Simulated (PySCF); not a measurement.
**C2H6BN: geometry, NMR shifts and core binding energies**

What NMR shifts and core binding energies should C2H6BN (`[BH3-]C#[N+]C`) show?

Computed with PySCF 2.14.0, with density-fitted response routines of our own, on a single molecule in the gas phase. Atoms are numbered from 0 throughout.

## Step 1: The starting structure

10 atoms, charge 0, multiplicity 1; geometry from: GFN2-xTB. The atoms were then displaced at random by about 0.01 Å, so the start is not that level's minimum.

Bonds of the start (Å): B0–C1 1.53, C1–N2 1.18, N2–C3 1.34, B0–H4 1.20, B0–H5 1.18, B0–H6 1.17, C3–H7 1.10, C3–H8 1.11, C3–H9 1.12.

## Step 2: Geometry optimisation at PBE0-D3(BJ)/def2-TZVP

What the job is given:

```
{"job": {"xc": "PBE0", "basis": "def2-TZVP", "d3": "d3bj", "grid": 2, "shake": 0.01, "kind": "geom"}, "charge": 0, "multiplicity": 1}
B      2.063140    -0.047430     0.041310
C      0.539350    -0.010450     0.199450
N     -0.633960     0.003650     0.320670
C     -1.964920     0.024670     0.476010
H      2.387930     1.112110     0.038250
H      2.253080    -0.548820    -1.010980
H      2.481160    -0.643390     0.961770
H     -2.450930    -0.435990    -0.396070
H     -2.346080     1.059500     0.589100
H     -2.278340    -0.534770     1.388210
```

Run with:

```console
OMP_NUM_THREADS=1 python probes_run.py task.json out
```

This one command runs all jobs of the session in turn.

**Question.** This job is followed by: GIAO PBE0/pcSseg-2 NMR shielding, non-relativistic, gas phase; delta-SCF UKS SCAN, pcX-3 on the ionised atom, pcseg-2 elsewhere, spin-free X2C. What will the session give for the following? point group; rotational constants (main isotopes); ¹³C shifts against TMS (PBE0/pcSseg-2); ¹H shifts against TMS (PBE0/pcSseg-2, means over atoms taken as alike); ¹¹B shifts against BF3·OEt2 (PBE0/pcSseg-2); ¹⁵N shifts against NH3 (PBE0/pcSseg-2); surface potential, 1st and 99th percentile; C1s binding energies, SCAN/pcX-3; B1s binding energies, SCAN/pcX-3; N1s binding energies, SCAN/pcX-3.

**Answer**, as computed:

| quantity | value |
| --- | --- |
| point group | C3v |
| rotational constants (main isotopes) | 69.31, 3.52, 3.52 GHz |
| ¹³C shifts against TMS (PBE0/pcSseg-2) | 161.1, 27.4 ppm |
| ¹H shifts against TMS (PBE0/pcSseg-2, means over atoms taken as alike) | 3.22, 1.09 ppm |
| ¹¹B shifts against BF3·OEt2 (PBE0/pcSseg-2) | -58.0 ppm |
| ¹⁵N shifts against NH3 (PBE0/pcSseg-2) | 157.2 ppm |
| surface potential, 1st and 99th percentile | -1.44 V and 1.86 V |
| C1s binding energies, SCAN/pcX-3 | C3 293.67, C1 292.97 eV |
| B1s binding energies, SCAN/pcX-3 | B0 193.45 eV |
| N1s binding energies, SCAN/pcX-3 | N2 406.72 eV |

Relaxing lowered the energy by 0.167 eV in 10 steps; the close pair that moved most is N2–C3, from 1.340 to 1.407 Å. H7, H8, H9 (mean) (hydrogen on a methyl carbon bonded to N) lies farthest downfield among hydrogen, at 3.22 ppm; its carbon carries N, an electronegative neighbour. At PBE0/pcSseg-2: The largest span, 358 ppm, is at C1, where the paramagnetic term is -246 ppm. C3 (methyl carbon bonded to N) binds its C1s electron 0.70 eV more tightly than C1 (nitrilium-type carbon). At SCAN/pcX-3, against 4 measured binding energies, the mean signed error is -0.35 eV.

**Sources of the measured values.**

From Beach, A photoelectron spectroscopic study of bonding in inorganic and organometallic compounds, PhD thesis, LBL 1985, for the gas: B1s binding energy of B0 193.6 eV; C1s binding energy of C1 293.43 eV; C1s binding energy of C3 294.06 eV; N1s binding energy of N2 407.13 eV.

Time and hardware: 3 timed runs behind this (inputs of 10 atoms) took 21 to 81 s of wall time each, on one thread of Arm Neoverse V1. Of these: PBE0/pcSseg-2 NMR shielding, 21 s; PBE0-D3(BJ)/def2-TZVP geometry optimisation, 81 s. The times give a sense of scale, and aren't a controlled comparison. The hosts were shared with other jobs.
